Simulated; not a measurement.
# Ti2O: convergence and cost, part 3 of 4

Aim, for Ti2O: relax the cell with several choices of dispersion correction.

DFT r2SCAN, scalar-relativistic, plane waves, PAW for the base; runs at other levels say so in their headings and inputs. Earlier steps stand in the parts before. Steps at another level of theory say so in their titles or inputs.

## (5) Relaxation, dispersion correction: D4

input.yaml reads:

```yaml
crystal:
  lattice:
    - [2.9193980238, 0.0, 0.0]
    - [-1.4596990119, 2.5282728524, 0.0]
    - [0.0, 0.0, 4.713]
  atoms:
    - { symbol: Ti, position: [0.6666666667, 0.3333333333, 0.27874] }
    - { symbol: Ti, position: [0.3333333333, 0.6666666667, 0.72126] }
    - { symbol: O, position: [0.0, 0.0, 0.0] }
basis:
  ecutwfc: 500
kpoints:
  mp_grid: { grid: [18, 18, 10] }
hamiltonian:
  xc: r2scan
  dispersion: d4
scf:
  occupations: { method: gaussian, width: 0.1 }
output:
  forces: true
  stress: true
  eigenvalues: true
relax:
  adjacent_minimum: "off"
  f_tol: 0.01
  max_steps: 60
  cell: { stress_tol: 0.05 }
```

The run is started by

```bash
> dft run input.yaml --threads 1 --pin off --max-ram 2560MiB --backend cpu --events-out ev --progress --plain --runs-dir out
```

What it wrote:

```text
Warning: RAYON_NUM_THREADS=1 ignored (pool sized by the plan → 1); use --threads N
Engine: dft, x86_64-unknown-linux-gnu
Pseudopotentials: kind: paw
Pseudopotential: Ti, paw, valence charge 12, recommended cutoff 500 eV (meta_gga), Ti.paw
Pseudopotential: O, paw, valence charge 6, recommended cutoff 500 eV (meta_gga), O.paw
Functional definition: r2SCAN
  parameter k0 = 0.174
  parameter k1 = 0.065
  parameter a1 = 4.9479
  exchange = r2scan_x(k0 = k0, k1 = k1, a1 = a1)
  correlation = r2scan_c
Crystal: 3 atoms, lattice volume = 34.787 Å³
Basis set: ecut = 500 eV, 881 PW (Γ), exchange–correlation on 96×96×144 points (64 copies of the dense FFT grid, shifted against one another)
Bands: 19, of which v1, the nominal top of the filled ones, is band 15 counted from 1 (14 counted from 0)
Symmetry: 12 space group operations
Space group: P-3m1 (ITA 164), of the structure as read, at distance tolerance 3.3e-5 Å
k-points: 330 of 3240
Non-local potential: Ti, projectors of the file, l = 0: 3, l = 1: 2, l = 2: 3, l = 3: 1
Non-local potential: O, projectors of the file, l = 0: 2, l = 1: 2, l = 2: 1
PAW form: soft (Blöchl's): semilocal exchange-correlation on the pseudo side does not see the compensation charge
PAW frozen core: Ti, regenerated for the run's functional (the file was generated under x = pbe(κ = 0.804, μ = 0.2195149727645171), c = pbe(β = 0.06672455060314922))
PAW frozen core: O, regenerated for the run's functional (the file was generated under x = pbe(κ = 0.804, μ = 0.2195149727645171), c = pbe(β = 0.06672455060314922))
PAW one-centre angular grid: Ti, 590 points (default); XC on 160 Gauss nodes
PAW one-centre angular grid: O, 302 points (default); XC on 160 Gauss nodes
Initial density: superposition of atomic densities (neutral atoms: chi_scale 0, normalization atom), corrected by the library's trained network
Initial wavefunctions: pseudopotential atomic-orbital guess
Functional: x = r2scan, c = r2scan; τ floored in thin density (d = 2e-4 eV/Å³)
SCF iter   1: F=—  HF=-5580.731460 eV  |F-HF|=—  |Δ(HF+E_count)|=         —  Δρ=2.06e-2  dr2=1.42e-1  dr2_τ=1.09e-1  ethr=1.77e-3  ⟨swp⟩=4.2  Hψ=23718  notcnv=0
preconditioner: auto → none  [metal: Δε(μ)=0.006 eV  Ē_g=8.880 eV  σ=0.100 eV  W_gap=0.03  n_scr=8 (ndim 8)  ℏωp=23.6 eV  f_vac=0.000  D(μ)=0.76/eV (n_scr^D=2)  sad-step TF]
SCF iter   2: F=—  HF=-5580.857105 eV  |F-HF|=—  |Δ(HF+E_count)|=   1.26e-1  Δρ=8.76e-3  dr2=2.76e-2  dr2_τ=2.09e-3  ethr=4.73e-4  ⟨swp⟩=2.0  Hψ=12539  notcnv=0  defer=1
SCF iter   3: F=—  HF=-5580.857574 eV  |F-HF|=—  |Δ(HF+E_count)|=   4.68e-4  Δρ=3.50e-3  dr2=5.96e-3  dr2_τ=4.22e-4  ethr=9.20e-5  ⟨swp⟩=2.0  Hψ=10877  notcnv=0  defer=1
SCF iter   4: F=—  HF=-5580.857183 eV  |F-HF|=—  |Δ(HF+E_count)|=   3.91e-4  Δρ=2.64e-3  dr2=2.15e-3  dr2_τ=2.49e-4  ethr=1.99e-5  ⟨swp⟩=2.0  Hψ=9697  notcnv=0  defer=1
SCF iter   5: F=—  HF=-5580.856997 eV  |F-HF|=—  |Δ(HF+E_count)|=   1.86e-4  Δρ=8.14e-4  dr2=2.66e-4  dr2_τ=1.77e-5  ethr=7.18e-6  ⟨swp⟩=1.3  Hψ=9009  notcnv=0
SCF iter   6: F=—  HF=-5580.856995 eV  |F-HF|=—  |Δ(HF+E_count)|=   1.79e-6  Δρ=2.73e-4  dr2=2.15e-5  dr2_τ=1.13e-6  ethr=8.88e-7  ⟨swp⟩=2.2  Hψ=8538  notcnv=0
SCF iter   7: F=—  HF=-5580.857004 eV  |F-HF|=—  |Δ(HF+E_count)|=   9.20e-6  Δρ=4.15e-5  dr2=6.68e-7  dr2_τ=6.09e-8  ethr=7.18e-8  ⟨swp⟩=2.4  Hψ=9928  notcnv=0
SCF iter   8: F=-5580.857004 eV  HF=-5580.857004 eV  |F-HF|=1.14e-8  |Δ(HF+E_count)|=   1.02e-7  Δρ=6.80e-6  dr2=1.92e-8  dr2_τ=7.25e-10  ethr=3.33e-10  ⟨swp⟩=5.6  Hψ=25795  notcnv=0
SCF 1 converged in 8 iterations: F = -5580.857004 eV  dr2 = 1.92e-8
relax step   1: F+E_penalty+E_count = -5580.85700433 eV  Δ(F+E_penalty+E_count) = +0.000e0 eV  max|allowed force component| = 1.058e0 eV/Å  Δτ_max = 0.0000 Å  P = +7.938 GPa  Ω = 34.787 Å³  (8 SCF iters, dr2 threshold 1.00e-7 eV, accepted)
Crystal: 3 atoms, lattice volume = 36.909 Å³
Basis set: ecut = 500 eV, 953 PW (Γ), exchange–correlation on 96×96×144 points (64 copies of the dense FFT grid, shifted against one another)
Initial density: handed on by an earlier stage of this run
Initial wavefunctions: those handed on with the density
iter 1 solved again at ethr=1.43e-3 eV; its pass at ethr=3.10e-3 eV (dr2=4.28e-1 eV) is discarded
SCF iter   1: F=—  HF=-5580.700022 eV  |F-HF|=—  |Δ(HF+E_count)|=         —  Δρ=1.94e-2  dr2=4.32e-1  dr2_τ=7.14e-1  ethr=1.43e-3  ⟨swp⟩=1.0  Hψ=42903  notcnv=0
preconditioner: auto → Kerker (q_TF=auto, 2.636 Å⁻¹)  [metal: Δε(μ)=0.005 eV  Ē_g=6.169 eV  σ=0.100 eV  W_gap=0.03  n_scr=10 (ndim 8)  ℏωp=21.2 eV  f_vac=0.000  D(μ)=1.14/eV (n_scr^D=2)]
SCF iter   2: F=—  HF=-5580.942489 eV  |F-HF|=—  |Δ(HF+E_count)|=   2.42e-1  Δρ=1.03e-2  dr2=1.38e-1  dr2_τ=2.46e-3  ethr=1.43e-3  ⟨swp⟩=2.6  Hψ=10309  notcnv=0
SCF iter   3: F=—  HF=-5580.915919 eV  |F-HF|=—  |Δ(HF+E_count)|=   2.66e-2  Δρ=5.78e-3  dr2=4.20e-2  dr2_τ=1.90e-3  ethr=4.60e-4  ⟨swp⟩=2.0  Hψ=10181  notcnv=0
SCF iter   4: F=—  HF=-5580.906454 eV  |F-HF|=—  |Δ(HF+E_count)|=   9.46e-3  Δρ=2.27e-3  dr2=2.73e-3  dr2_τ=1.22e-4  ethr=1.40e-4  ⟨swp⟩=2.0  Hψ=8506  notcnv=0
SCF iter   5: F=—  HF=-5580.906015 eV  |F-HF|=—  |Δ(HF+E_count)|=   4.40e-4  Δρ=7.66e-4  dr2=1.75e-4  dr2_τ=2.88e-5  ethr=9.09e-6  ⟨swp⟩=2.8  Hψ=10499  notcnv=0
SCF iter   6: F=—  HF=-5580.906075 eV  |F-HF|=—  |Δ(HF+E_count)|=   6.04e-5  Δρ=3.03e-4  dr2=3.89e-5  dr2_τ=1.69e-6  ethr=5.82e-7  ⟨swp⟩=2.9  Hψ=11198  notcnv=0
SCF iter   7: F=—  HF=-5580.906078 eV  |F-HF|=—  |Δ(HF+E_count)|=   2.68e-6  Δρ=7.51e-5  dr2=2.41e-6  dr2_τ=1.08e-7  ethr=1.30e-7  ⟨swp⟩=2.0  Hψ=7943  notcnv=0
SCF iter   8: F=—  HF=-5580.906078 eV  |F-HF|=—  |Δ(HF+E_count)|=   4.57e-8  Δρ=3.05e-5  dr2=4.62e-7  dr2_τ=7.93e-9  ethr=8.04e-9  ⟨swp⟩=2.9  Hψ=10498  notcnv=0
SCF iter   9: F=-5580.906078 eV  HF=-5580.906078 eV  |F-HF|=1.14e-8  |Δ(HF+E_count)|=   5.94e-8  Δρ=7.59e-6  dr2=2.96e-8  dr2_τ=4.99e-10  ethr=1.00e-9  ⟨swp⟩=4.6  Hψ=20997  notcnv=0
the search or the solves at the SCF's close seem to have found levels that the self-consistency loop had missed (the run counts 1). By its estimate they hold under 1e-12 electrons; where the run keeps them, the occupations were computed again with them
SCF 2 converged in 9 iterations: F = -5580.906078 eV  dr2 = 2.96e-8
relax step   2: F+E_penalty+E_count = -5580.90607771 eV  Δ(F+E_penalty+E_count) = -4.907e-2 eV  max|allowed force component| = 4.226e-1 eV/Å  Δτ_max = 0.0674 Å  P = -3.636 GPa  Ω = 36.909 Å³  energy of the carried Pulay correction = -1.500e-3 eV  (9 SCF iters, dr2 threshold 3.00e-7 eV, accepted)
Crystal: 3 atoms, lattice volume = 36.300 Å³
Basis set: ecut = 500 eV, 941 PW (Γ), exchange–correlation on 96×96×144 points (64 copies of the dense FFT grid, shifted against one another)
iter 1 solved again at ethr=9.15e-5 eV; its pass at ethr=3.10e-3 eV (dr2=2.75e-2 eV) is discarded
SCF iter   1: F=—  HF=-5580.901492 eV  |F-HF|=—  |Δ(HF+E_count)|=         —  Δρ=5.70e-3  dr2=2.85e-2  dr2_τ=5.65e-2  ethr=9.15e-5  ⟨swp⟩=1.0  Hψ=41311  notcnv=0
preconditioner: auto → Kerker (q_TF=auto, 2.643 Å⁻¹)  [metal: Δε(μ)=0.007 eV  Ē_g=8.554 eV  σ=0.100 eV  W_gap=0.04  n_scr=10 (ndim 8)  ℏωp=23.1 eV  f_vac=0.000  D(μ)=0.97/eV (n_scr^D=2)]
SCF iter   2: F=—  HF=-5580.940853 eV  |F-HF|=—  |Δ(HF+E_count)|=   3.94e-2  Δρ=2.94e-3  dr2=1.04e-2  dr2_τ=1.99e-4  ethr=9.15e-5  ⟨swp⟩=2.1  Hψ=10630  notcnv=0
SCF iter   3: F=—  HF=-5580.938807 eV  |F-HF|=—  |Δ(HF+E_count)|=   2.05e-3  Δρ=1.68e-3  dr2=2.89e-3  dr2_τ=1.67e-4  ethr=3.46e-5  ⟨swp⟩=2.0  Hψ=7251  notcnv=0
SCF iter   4: F=—  HF=-5580.938202 eV  |F-HF|=—  |Δ(HF+E_count)|=   6.05e-4  Δρ=6.11e-4  dr2=1.62e-4  dr2_τ=1.28e-5  ethr=9.62e-6  ⟨swp⟩=2.0  Hψ=7983  notcnv=0
SCF iter   5: F=—  HF=-5580.938199 eV  |F-HF|=—  |Δ(HF+E_count)|=   2.81e-6  Δρ=1.97e-4  dr2=1.14e-5  dr2_τ=1.54e-6  ethr=5.41e-7  ⟨swp⟩=2.7  Hψ=10310  notcnv=0
SCF iter   6: F=—  HF=-5580.938204 eV  |F-HF|=—  |Δ(HF+E_count)|=   5.39e-6  Δρ=7.45e-5  dr2=1.61e-6  dr2_τ=1.48e-7  ethr=3.80e-8  ⟨swp⟩=2.1  Hψ=8970  notcnv=0
SCF iter   7: F=-5580.938205 eV  HF=-5580.938205 eV  |F-HF|=3.90e-9  |Δ(HF+E_count)|=   5.12e-7  Δρ=2.14e-5  dr2=1.39e-7  dr2_τ=6.84e-9  ethr=1.00e-9  ⟨swp⟩=5.5  Hψ=26192  notcnv=0
SCF 3 converged in 7 iterations: F = -5580.938205 eV  dr2 = 1.39e-7
relax step   3: F+E_penalty+E_count = -5580.93820476 eV  Δ(F+E_penalty+E_count) = -3.213e-2 eV  max|allowed force component| = 5.223e-2 eV/Å  Δτ_max = 0.0185 Å  P = -0.893 GPa  Ω = 36.300 Å³  energy of the carried Pulay correction = -1.078e-3 eV  (7 SCF iters, dr2 threshold 3.00e-7 eV, accepted)
Crystal: 3 atoms, lattice volume = 36.128 Å³
iter 1 solved again at ethr=5.02e-6 eV; its pass at ethr=3.10e-3 eV (dr2=1.51e-3 eV) is discarded
SCF iter   1: F=—  HF=-5580.937532 eV  |F-HF|=—  |Δ(HF+E_count)|=         —  Δρ=1.14e-3  dr2=1.36e-3  dr2_τ=2.25e-3  ethr=5.02e-6  ⟨swp⟩=1.0  Hψ=35801  notcnv=0
preconditioner: auto → Kerker (q_TF=auto, 2.645 Å⁻¹)  [metal: Δε(μ)=0.008 eV  Ē_g=8.610 eV  σ=0.100 eV  W_gap=0.04  n_scr=10 (ndim 8)  ℏωp=23.1 eV  f_vac=0.000  D(μ)=0.93/eV (n_scr^D=2)]
SCF iter   2: F=—  HF=-5580.939246 eV  |F-HF|=—  |Δ(HF+E_count)|=   1.71e-3  Δρ=6.24e-4  dr2=4.88e-4  dr2_τ=9.33e-6  ethr=4.54e-6  ⟨swp⟩=2.2  Hψ=10140  notcnv=0
SCF iter   3: F=—  HF=-5580.939150 eV  |F-HF|=—  |Δ(HF+E_count)|=   9.56e-5  Δρ=3.80e-4  dr2=1.51e-4  dr2_τ=8.83e-6  ethr=1.63e-6  ⟨swp⟩=2.0  Hψ=7343  notcnv=0
SCF iter   4: F=—  HF=-5580.939115 eV  |F-HF|=—  |Δ(HF+E_count)|=   3.56e-5  Δρ=1.34e-4  dr2=7.59e-6  dr2_τ=4.90e-7  ethr=5.03e-7  ⟨swp⟩=2.0  Hψ=7997  notcnv=0
SCF iter   5: F=—  HF=-5580.939114 eV  |F-HF|=—  |Δ(HF+E_count)|=   1.74e-7  Δρ=4.49e-5  dr2=5.38e-7  dr2_τ=7.25e-8  ethr=2.53e-8  ⟨swp⟩=2.6  Hψ=9326  notcnv=0
SCF iter   6: F=-5580.939115 eV  HF=-5580.939115 eV  |F-HF|=3.92e-9  |Δ(HF+E_count)|=   3.29e-7  Δρ=1.48e-5  dr2=6.30e-8  dr2_τ=5.61e-9  ethr=1.00e-9  ⟨swp⟩=5.2  Hψ=26089  notcnv=0
SCF 4 converged in 6 iterations: F = -5580.939115 eV  dr2 = 6.30e-8
relax step   4: F+E_penalty+E_count = -5580.93911471 eV  Δ(F+E_penalty+E_count) = -9.099e-4 eV  max|allowed force component| = 2.089e-2 eV/Å  Δτ_max = 0.0036 Å  P = -0.001 GPa  Ω = 36.128 Å³  energy of the carried Pulay correction = -9.581e-4 eV  (6 SCF iters, dr2 threshold 3.00e-7 eV, accepted)
Crystal: 3 atoms, lattice volume = 36.131 Å³
iter 1 solved again at ethr=1.39e-7 eV; its pass at ethr=3.10e-3 eV (dr2=4.18e-5 eV) is discarded
SCF iter   1: F=—  HF=-5580.939076 eV  |F-HF|=—  |Δ(HF+E_count)|=         —  Δρ=2.16e-4  dr2=3.88e-5  dr2_τ=1.38e-4  ethr=1.39e-7  ⟨swp⟩=1.1  Hψ=34570  notcnv=0
preconditioner: auto → Kerker (q_TF=auto, 2.645 Å⁻¹)  [metal: Δε(μ)=0.003 eV  Ē_g=8.628 eV  σ=0.100 eV  W_gap=0.02  n_scr=10 (ndim 8)  ℏωp=23.1 eV  f_vac=0.000  D(μ)=0.94/eV (n_scr^D=2)]
SCF iter   2: F=—  HF=-5580.939145 eV  |F-HF|=—  |Δ(HF+E_count)|=   6.93e-5  Δρ=1.20e-4  dr2=1.53e-5  dr2_τ=1.74e-7  ethr=1.29e-7  ⟨swp⟩=2.1  Hψ=10018  notcnv=0
SCF iter   3: F=—  HF=-5580.939137 eV  |F-HF|=—  |Δ(HF+E_count)|=   8.45e-6  Δρ=4.81e-5  dr2=2.20e-6  dr2_τ=1.01e-7  ethr=5.12e-8  ⟨swp⟩=2.0  Hψ=7377  notcnv=0
SCF iter   4: F=—  HF=-5580.939136 eV  |F-HF|=—  |Δ(HF+E_count)|=   5.10e-7  Δρ=2.23e-5  dr2=2.58e-7  dr2_τ=1.29e-8  ethr=7.33e-9  ⟨swp⟩=2.0  Hψ=7312  notcnv=0
SCF iter   5: F=-5580.939136 eV  HF=-5580.939136 eV  |F-HF|=3.29e-9  |Δ(HF+E_count)|=   1.38e-8  Δρ=5.78e-6  dr2=8.04e-9  dr2_τ=1.04e-9  ethr=9.10e-11  ⟨swp⟩=3.0  Hψ=24909  notcnv=0
SCF 5 converged in 5 iterations: F = -5580.939136 eV  dr2 = 8.04e-9
relax step   5: F+E_penalty+E_count = -5580.93913608 eV  Δ(F+E_penalty+E_count) = -2.137e-5 eV  max|allowed force component| = 1.910e-3 eV/Å  Δτ_max = 0.0010 Å  P = -0.003 GPa  Ω = 36.131 Å³  energy of the carried Pulay correction = -9.605e-4 eV  (5 SCF iters, dr2 threshold 2.73e-8 eV, accepted)
Initial wavefunctions: pseudopotential atomic-orbital guess (no wavefunctions were taken with the density)
iter 1 solved again at ethr=9.10e-9 eV; its pass at ethr=3.10e-3 eV (dr2=2.73e-6 eV) is discarded
SCF iter   1: F=—  HF=-5580.940059 eV  |F-HF|=—  |Δ(HF+E_count)|=         —  Δρ=2.37e-4  dr2=7.68e-7  dr2_τ=4.50e-6  ethr=9.10e-9  ⟨swp⟩=3.1  Hψ=42345  notcnv=0
preconditioner: auto → Kerker (q_TF=auto, 2.645 Å⁻¹)  [metal: Δε(μ)=0.003 eV  Ē_g=8.625 eV  σ=0.100 eV  W_gap=0.02  n_scr=10 (ndim 8)  ℏωp=23.1 eV  f_vac=0.000  D(μ)=0.94/eV (n_scr^D=2)]
SCF iter   2: F=—  HF=-5580.940105 eV  |F-HF|=—  |Δ(HF+E_count)|=   4.68e-5  Δρ=1.22e-4  dr2=2.45e-7  dr2_τ=1.99e-6  ethr=2.56e-9  ⟨swp⟩=2.0  Hψ=8377  notcnv=0
SCF iter   3: F=—  HF=-5580.940124 eV  |F-HF|=—  |Δ(HF+E_count)|=   1.82e-5  Δρ=8.13e-6  dr2=5.04e-9  dr2_τ=6.46e-9  ethr=8.18e-10  ⟨swp⟩=2.0  Hψ=10566  notcnv=0
SCF iter   4: F=—  HF=-5580.940124 eV  |F-HF|=—  |Δ(HF+E_count)|=   2.86e-8  Δρ=2.09e-6  dr2=6.86e-10  dr2_τ=3.24e-10  ethr=1.68e-11  ⟨swp⟩=2.1  Hψ=10976  notcnv=0
SCF iter   5: F=—  HF=-5580.940124 eV  |F-HF|=—  |Δ(HF+E_count)|=   2.23e-9  Δρ=1.08e-6  dr2=1.72e-10  dr2_τ=5.06e-11  ethr=2.29e-12  ⟨swp⟩=2.9  Hψ=11210  notcnv=0
SCF iter   6: F=-5580.940124 eV  HF=-5580.940124 eV  |F-HF|=1.09e-11  |Δ(HF+E_count)|=  2.16e-10  Δρ=1.63e-7  dr2=6.33e-12  dr2_τ=1.56e-12  ethr=1.00e-12  ⟨swp⟩=3.6  Hψ=27029  notcnv=0
SCF 6 converged in 6 iterations: F = -5580.940124 eV  dr2 = 6.33e-12
relax step   6: F+E_penalty+E_count = -5580.94012357 eV  Δ(F+E_penalty+E_count) = -9.875e-4 eV  max|allowed force component| = 2.059e-3 eV/Å  Δτ_max = 0.0000 Å  P = +0.002 GPa  Ω = 36.131 Å³  stress off target by 1.47e-2 GPa  SCF on the basis re-selected at this cell (its energy is not comparable with the rows above)  (6 SCF iters)
basis re-selected at this cell: Δ(F+E_penalty+E_count) = -9.875e-4 eV, ΔP = +0.005 GPa vs the last step (what re-selecting the basis moved, of the pressure what is left beyond the Pulay correction that the steps carried, after the strain that the cell walked since its last selection, with what the two solves' SCF thresholds leave and, on support functions, any second-order correction that the steps lacked; it is no measure of the basis error at this ecutwfc). This SCF's stress stands 1.47e-2 GPa from its target on what of the cell is left free (relax.cell.stress_tol is 5.00e-2 GPa) and its largest allowed force component is 2.06e-3 eV/Å (relax.f_tol is 1.00e-2 eV/Å): within both
SCF converged after 6 iterations
Free energy (F): -5580.940124 eV
Harris-Foulkes:  -5580.940124 eV  (|F-HF|=1.09e-11)
Internal energy: -5580.935421 eV  (E = F + TS)
E sigma→0 (E₀):  -5580.937772 eV
Entropy (-TS):   -0.004703 eV (-1.568 meV/atom)
Fermi energy:    15.574790 eV
--- Per-component energies (eV) ---
  E_band       = -287.767832
  E_kinetic    = 725.572075
  E_local      = -1739.323608  (includes V_loc(G=0)·N_el)
  E_nonlocal   = 61.260717
  E_hartree    = 705.453545
  E_xc         = -261.558116
  E_vxc        = -374.130747  (∫ρ·V_xc dr)
  E_paw        = -2273.411528  (= ΣΔE_a)
  E_vpaw       = -396.878886  (= ΣTr[D̂ρ^β])
  E_aug_tail   = 0.001131  (compensation charges beyond the density's cutoff)
  E_vtau       = 24.824350  (kinetic-family band-sum trace: ∫τ·v_τ [+ j·A + Jᵃ·Aᵃ] dr)
  E_ewald      = -2798.148429
  E_disp       = -0.242354  (pairwise vdW)
  E_core_change = -0.538855  (= ΣΔE_core)
  E_smearing   = -0.004703  (= −TS)
  E_closure    = 0.000000  (closes the sum)
  Σ components = -5580.940124   (vs F -5580.940124, Δ=0.00e0)
--- Forces (eV/Å), atoms counted from 1 ---
  atom   1  Ti    -0.00000000    -0.00000000    -0.00205934
  atom   2  Ti     0.00000000     0.00000000     0.00205934
  atom   3  O      0.00000000    -0.00000000     0.00000000
  max |Σ_I F_I| component: 1.62e-17 eV/Å
--- Stress (GPa, compression-positive) ---
        0.010517       0.000000       0.000000
        0.000000       0.010517       0.000000
        0.000000       0.000000      -0.014730
  P = ⅓ Tr σ = 0.0021 GPa (0.021 kbar)
--- Band table (eV; the first three rows and the last of 330) ---
  k-point 0: bands = ["-44.1195", "-43.9876", "-19.7353", "-19.0439", "-19.0439", "-18.9719", "-18.9573", "-18.9573", "-6.9882", "7.4588", "9.1489", "9.1489", "11.4305", "15.2113", "15.7758", "16.1500", "16.1500", "16.6869", "16.6869"]
  k-point 1: bands = ["-44.1169", "-43.9902", "-19.7180", "-19.0427", "-19.0427", "-18.9914", "-18.9585", "-18.9585", "-6.9825", "7.4086", "9.1425", "9.1425", "11.5571", "15.0446", "15.9408", "16.1244", "16.1244", "16.6441", "16.6441"]
  k-point 2: bands = ["-44.1097", "-43.9975", "-19.6676", "-19.0474", "-19.0393", "-19.0393", "-18.9619", "-18.9619", "-6.9678", "7.2856", "9.1258", "9.1258", "11.9043", "14.7423", "16.0190", "16.0190", "16.2245", "16.7550", "16.7550"]
  k-point 329: bands = ["-43.9689", "-43.9689", "-19.4934", "-19.4934", "-19.3945", "-19.3778", "-19.0630", "-19.0630", "-6.4898", "7.5059", "7.5059", "8.2375", "14.0349", "14.5808", "14.5808", "16.8404", "16.8404", "17.0940", "18.4155"]
--- Relaxed structure (5 steps of the walk, 5 accepted, 1 SCFs on fresh bases) ---
  F+E_penalty+E_count = -5580.94012357 eV   max|allowed force component| = 2.059e-3 eV/Å   (the final SCF, on the basis selected at the relaxed cell)
  cell:  # Å, volume = 36.1315 Å³
    - [2.9469149124220597, -4.822663161576202e-33, 1.076885638278511e-17]
    - [-1.4734574562110299, 2.552103176948698, -5.3844281913925544e-18]
    - [1.738496077547216e-17, 1.4835109991755932e-33, 4.804188202722246]
  atoms:
    - { symbol: Ti, position: [0.6666666666666667, 0.33333333333333337, 0.26890346006219146] }
    - { symbol: Ti, position: [0.33333333333333337, 0.6666666666666667, 0.7310965399378085] }
    - { symbol: O, position: [4.7419920669585585e-36, 5.818978295433177e-36, 9.815254125337335e-19] }
```

Run time: 3.3 min. Hardware: 1 thread of Intel Xeon Platinum 8259CL at 2.50GHz (Skylake/Cascade Lake), shared host; peak memory 0.69 GiB.

Step by step:

| step | energy from step 1 (eV/cell) | largest force component (eV/Å) | pressure (GPa) | volume (Å³) |
| --- | --- | --- | --- | --- |
| 1 | 0.0000 | 1.0582 | 7.94 | 34.79 |
| 2 | -0.0491 | 0.4226 | -3.64 | 36.91 |
| 3 | -0.0812 | 0.0522 | -0.89 | 36.30 |
| 4 | -0.0821 | 0.0209 | 0.00 | 36.13 |
| 5 | -0.0821 | 0.0019 | 0.00 | 36.13 |
| 6 | -0.0831 | 0.0021 | 0.00 | 36.13 |

Step 1 is the start. Step 6 repeats the geometry before it on a plane-wave basis chosen anew for that cell, so its energy need not be comparable with the rows above.

|  | before | after | change |
| --- | --- | --- | --- |
| a (Å) | 2.919 | 2.947 | +0.9 % |
| b (Å) | 2.919 | 2.947 | +0.9 % |
| c (Å) | 4.713 | 4.804 | +1.9 % |
| volume (Å³/atom) | 11.60 | 12.04 | +3.9 % |
| shortest distance (Å) | 2.137 | 2.136 | 0.0 % |
| space group (0.01 Å) | P-3m1 | P-3m1 | same |

Forces and stress were held to the start's 12 operations: a distortion of lower symmetry was not tested.

This run gives -1860.3126 eV/atom at zero smearing, volume 12.04 Å³/atom and no gap on the mesh.

[end of part 3 of 4]
